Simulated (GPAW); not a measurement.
The system is NaTm.

```
Tm Na
1.0
     3.43272    0.00000    0.00000
    -1.71636    2.97282    0.00000
     0.00000    0.00000    6.21960
Tm Na
1 1
Direct
  0.66667 0.33333 0.00000
  0.00000 0.00000 0.50000
```

The cell comes from a database or a generator and needn't be the stable form of this composition.

Base run:

| Item | Value |
| --- | --- |
| Program | GPAW 26.7.0 |
| Functional | PBE |
| Potentials or basis | GPAW PAW data sets (gpaw-data 1.2.1) |
| Cutoff | 800 eV |
| Basis | pw |
| k mesh | 9 × 9 × 5 |
| Occupations | fermi-dirac, width 0.05 eV |
| Spin | collinear spin, ferromagnetic start |
| Starting moments | [2.0, 0.0] μB |

Its results: band gap on the k mesh none (metal or under the smearing width); pressure 2.9 GPa; net moment 1.09 μB per cell; site moments Tm +1.17; Na -0.00 μB.

Task: The run is repeated on the same cell with these changes: occupations from fermi-dirac, width 0.05 eV to gaussian, width 0.02 eV. What comes out?

Result: Band gap on the k mesh none (metal or under the smearing width); pressure 2.8 GPa; net moment 0.98 μB per cell; site moments Tm +1.14; Na -0.00 μB.

Caveats: one-centre terms of the f shell are cut off; the magnetic or orbital state may not be the lowest; spin-orbit coupling is left out, which moves the levels of the heavy elements; without U or exact exchange the f levels are misplaced, which can close gaps and shift moments and volumes.

Not every run made on this cell is shown here.

Of two timed runs behind this (PBE single point; inputs of 2 atoms), the shorter needed 6 min of wall time and the longer 9.6 min, on one thread of Arm Neoverse N1 or Arm Neoverse V2. The hosts were shared with other jobs, which can slow a run.
